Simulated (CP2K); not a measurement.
# InAg (Pm-3m) in CP2K: a series of runs, part 2 of 2

CP2K 2026.2. Earlier steps stand in the parts before.

## Step 3: Single point, LDA, 20.38 Å³/atom (volume scaled by 0.98)

Contents of inag_eos.inp:

```
&GLOBAL
  PROJECT inag_eos
  RUN_TYPE ENERGY_FORCE
  PRINT_LEVEL LOW
&END GLOBAL
&FORCE_EVAL
  METHOD QS
  STRESS_TENSOR ANALYTICAL
  &DFT
    BASIS_SET_FILE_NAME BASIS_MOLOPT_UZH
    POTENTIAL_FILE_NAME GTH_POTENTIALS
    WFN_RESTART_FILE_NAME previous-RESTART.kp
    &MGRID
      CUTOFF 450
      REL_CUTOFF 60
      NGRIDS 5
    &END MGRID
    &QS
      METHOD GPW
      EPS_DEFAULT 1.0E-9
    &END QS
    &KPOINTS
      SCHEME MONKHORST-PACK 8 8 8
      GAMMA_CENTERED T
      SYMMETRY T
      SYMMETRY_BACKEND SPGLIB
    &END KPOINTS
    &SCF
      SCF_GUESS RESTART
      EPS_SCF 1.0E-6
      MAX_SCF 100
      ADDED_MOS 13
      CHOLESKY OFF
      EPS_EIGVAL 1.0E-7
      &DIAGONALIZATION ON
        ALGORITHM STANDARD
      &END DIAGONALIZATION
      &MIXING ON
        METHOD BROYDEN_MIXING
        ALPHA 0.4
        BETA 1.5
        NBUFFER 8
      &END MIXING
      &SMEAR ON
        METHOD FERMI_DIRAC
        ELECTRONIC_TEMPERATURE [K] 116.045
      &END SMEAR
    &END SCF
    &XC
      &XC_FUNCTIONAL
        &LDA_X
        &END LDA_X
        &LDA_C_PW
        &END LDA_C_PW
      &END XC_FUNCTIONAL
    &END XC
    &PRINT
      &KPOINTS ON
      &END KPOINTS
      &MULLIKEN ON
      &END MULLIKEN
      &MO ON
        ENERGIES T
        OCCUPATION_NUMBERS T
        &EACH
          QS_SCF 0
        &END EACH
        ADD_LAST NUMERIC
      &END MO
    &END PRINT
  &END DFT
  &SUBSYS
    &CELL
      A 3.4415343442 0.0000000000 0.0000000000
      B 0.0000000000 3.4415343442 0.0000000000
      C 0.0000000000 0.0000000000 3.4415343442
      PERIODIC XYZ
    &END CELL
    &COORD
      In  1.7207671721 1.7207671721 1.7207671721
      Ag  0.0000000000 0.0000000000 0.0000000000
    &END COORD
    &KIND In
      BASIS_SET TZVP-MOLOPT-PBE-GTH-q13
      POTENTIAL GTH-PADE-q13
    &END KIND
    &KIND Ag
      BASIS_SET TZVP-MOLOPT-PBE-GTH-q11
      POTENTIAL GTH-PADE-q11
    &END KIND
    &PRINT
      &ATOMIC_COORDINATES ON
      &END ATOMIC_COORDINATES
      &CELL ON
      &END CELL
      &SYMMETRY ON
      &END SYMMETRY
    &END PRINT
  &END SUBSYS
  &PRINT
    &FORCES ON
    &END FORCES
    &STRESS_TENSOR ON
    &END STRESS_TENSOR
  &END PRINT
&END FORCE_EVAL
```

Potentials or basis: GTH_POTENTIALS In GTH-PADE-q13, Ag GTH-PADE-q11; TZVP-MOLOPT-PBE-GTH basis.

Command:

```
> OMP_NUM_THREADS=1 cp2k.psmp -i inag_eos.inp -o inag_eos.out
```

It converged, with:

- Free energy: -2540.5379 eV
- Pressure: -4.1 GPa
- Band gap on the k mesh: none (metal or under the smearing width)
- Mulliken charges: In -0.05; Ag +0.05 e

Caveat: Mulliken charges move with the basis; the basis of atomic orbitals isn't converged, which shifts pressures, moduli and gaps.

## Step 4: Single point, LDA, 21.21 Å³/atom (volume scaled by 1.02)

inag_eos.inp: that of step 3 with these lines changed.

```diff
@@ -73,5 +73,5 @@
     &CELL
-      A 3.4415343442 0.0000000000 0.0000000000
-      B 0.0000000000 3.4415343442 0.0000000000
-      C 0.0000000000 0.0000000000 3.4415343442
+      A 3.4877349490 0.0000000000 0.0000000000
+      B 0.0000000000 3.4877349490 0.0000000000
+      C 0.0000000000 0.0000000000 3.4877349490
       PERIODIC XYZ
@@ -79,3 +79,3 @@
     &COORD
-      In  1.7207671721 1.7207671721 1.7207671721
+      In  1.7438674745 1.7438674745 1.7438674745
       Ag  0.0000000000 0.0000000000 0.0000000000
```

Command:

```
> OMP_NUM_THREADS=1 cp2k.psmp -i inag_eos.inp -o inag_eos.out
```

Results (log left out):

```
Free energy            : -2540.4834 eV
Pressure               : -6.1 GPa
Band gap on the k mesh : none (metal or under the smearing width)
Mulliken charges       : In -0.09; Ag +0.09 e
```

Caveat: Mulliken charges move with the basis; the basis of atomic orbitals isn't converged, which shifts pressures, moduli and gaps.

## Step 5: Single point, LDA, 19.97 Å³/atom (volume scaled by 0.96)

inag_eos.inp: that of step 4 with these lines changed.

```diff
@@ -73,5 +73,5 @@
     &CELL
-      A 3.4877349490 0.0000000000 0.0000000000
-      B 0.0000000000 3.4877349490 0.0000000000
-      C 0.0000000000 0.0000000000 3.4877349490
+      A 3.4179614513 0.0000000000 0.0000000000
+      B 0.0000000000 3.4179614513 0.0000000000
+      C 0.0000000000 0.0000000000 3.4179614513
       PERIODIC XYZ
@@ -79,3 +79,3 @@
     &COORD
-      In  1.7438674745 1.7438674745 1.7438674745
+      In  1.7089807257 1.7089807257 1.7089807257
       Ag  0.0000000000 0.0000000000 0.0000000000
```

Command:

```
> OMP_NUM_THREADS=1 cp2k.psmp -i inag_eos.inp -o inag_eos.out
```

Hardware: 1 thread of AMD EPYC 9R45 (Zen 5), shared host.

Results (log left out):

| Item | Value |
| --- | --- |
| Free energy | -2540.5559 eV |
| Pressure | -2.7 GPa |
| Band gap on the k mesh | none (metal or under the smearing width) |
| Mulliken charges | In -0.02; Ag +0.02 e |

Caveat: Mulliken charges move with the basis; the basis of atomic orbitals isn't converged, which shifts pressures, moduli and gaps.

## Step 6: Single point, LDA, 21.63 Å³/atom (volume scaled by 1.04)

inag_eos.inp: that of step 5 with these lines changed.

```diff
@@ -73,5 +73,5 @@
     &CELL
-      A 3.4179614513 0.0000000000 0.0000000000
-      B 0.0000000000 3.4179614513 0.0000000000
-      C 0.0000000000 0.0000000000 3.4179614513
+      A 3.5103832131 0.0000000000 0.0000000000
+      B 0.0000000000 3.5103832131 0.0000000000
+      C 0.0000000000 0.0000000000 3.5103832131
       PERIODIC XYZ
@@ -79,3 +79,3 @@
     &COORD
-      In  1.7089807257 1.7089807257 1.7089807257
+      In  1.7551916065 1.7551916065 1.7551916065
       Ag  0.0000000000 0.0000000000 0.0000000000
```

Potentials or basis: GTH_POTENTIALS In GTH-PADE-q13, Ag GTH-PADE-q11; TZVP-MOLOPT-PBE-GTH basis.

Command:

```
> OMP_NUM_THREADS=1 cp2k.psmp -i inag_eos.inp -o inag_eos.out
```

It converged, with:

```yaml
Free_energy: -2540.4495 eV
Pressure: -6.9 GPa
Band_gap_on_the_k_mesh: none (metal or under the smearing width)
Mulliken_charges: In -0.12; Ag +0.12 e
```

Caveat: Mulliken charges move with the basis; the basis of atomic orbitals isn't converged, which shifts pressures, moduli and gaps.

## Step 7: Single point, LDA, 19.55 Å³/atom (volume scaled by 0.94)

inag_eos.inp: that of step 6 with these lines changed.

```diff
@@ -73,5 +73,5 @@
     &CELL
-      A 3.5103832131 0.0000000000 0.0000000000
-      B 0.0000000000 3.5103832131 0.0000000000
-      C 0.0000000000 0.0000000000 3.5103832131
+      A 3.3940588410 0.0000000000 0.0000000000
+      B 0.0000000000 3.3940588410 0.0000000000
+      C 0.0000000000 0.0000000000 3.3940588410
       PERIODIC XYZ
@@ -79,3 +79,3 @@
     &COORD
-      In  1.7551916065 1.7551916065 1.7551916065
+      In  1.6970294205 1.6970294205 1.6970294205
       Ag  0.0000000000 0.0000000000 0.0000000000
```

Command:

```
> OMP_NUM_THREADS=1 cp2k.psmp -i inag_eos.inp -o inag_eos.out
```

It converged, with:

```
Free energy            : -2540.5659 eV
Pressure               : -1.1 GPa
Band gap on the k mesh : none (metal or under the smearing width)
Mulliken charges       : In +0.01; Ag -0.01 e
```

Caveat: Mulliken charges move with the basis; the basis of atomic orbitals isn't converged, which shifts pressures, moduli and gaps.

## Step 8: Single point, LDA, 22.04 Å³/atom (volume scaled by 1.06)

inag_eos.inp: that of step 7 with these lines changed.

```diff
@@ -73,5 +73,5 @@
     &CELL
-      A 3.3940588410 0.0000000000 0.0000000000
-      B 0.0000000000 3.3940588410 0.0000000000
-      C 0.0000000000 0.0000000000 3.3940588410
+      A 3.5327429447 0.0000000000 0.0000000000
+      B 0.0000000000 3.5327429447 0.0000000000
+      C 0.0000000000 0.0000000000 3.5327429447
       PERIODIC XYZ
@@ -79,3 +79,3 @@
     &COORD
-      In  1.6970294205 1.6970294205 1.6970294205
+      In  1.7663714723 1.7663714723 1.7663714723
       Ag  0.0000000000 0.0000000000 0.0000000000
```

Command:

```
> OMP_NUM_THREADS=1 cp2k.psmp -i inag_eos.inp -o inag_eos.out
```

Hardware: 1 thread of AMD EPYC 9R45 (Zen 5), shared host.

Results (log left out):

| Property | Result |
| --- | --- |
| Free energy | -2540.4115 eV |
| Pressure | -7.7 GPa |
| Band gap on the k mesh | none (metal or under the smearing width) |
| Mulliken charges | In -0.14; Ag +0.14 e |

Caveat: Mulliken charges move with the basis; the basis of atomic orbitals isn't converged, which shifts pressures, moduli and gaps.

## Step 9: Equation of state, LDA

Potentials or basis: GTH_POTENTIALS In GTH-PADE-q13, Ag GTH-PADE-q11; TZVP-MOLOPT-PBE-GTH basis.

No new run: the results of the series are fitted here.

Results:

```yaml
Equilibrium_volume: "19.32 Å³/atom (rough: see the caveat)"
Bulk_modulus: 94 GPa (rough)
```

Energy against volume, from the lowest point:
```csv
volume (Å³/atom),energy (meV/atom)
19.549,0.00
19.965,5.00
20.381,13.97
20.797,26.35
21.213,41.26
21.629,58.21
22.045,77.21
```

Caveat: the fit is doubtful: noisy points or a state that changes with volume; the minimum lies near or beyond the end of the volumes run; the basis of atomic orbitals isn't converged, which shifts pressures, moduli and gaps.
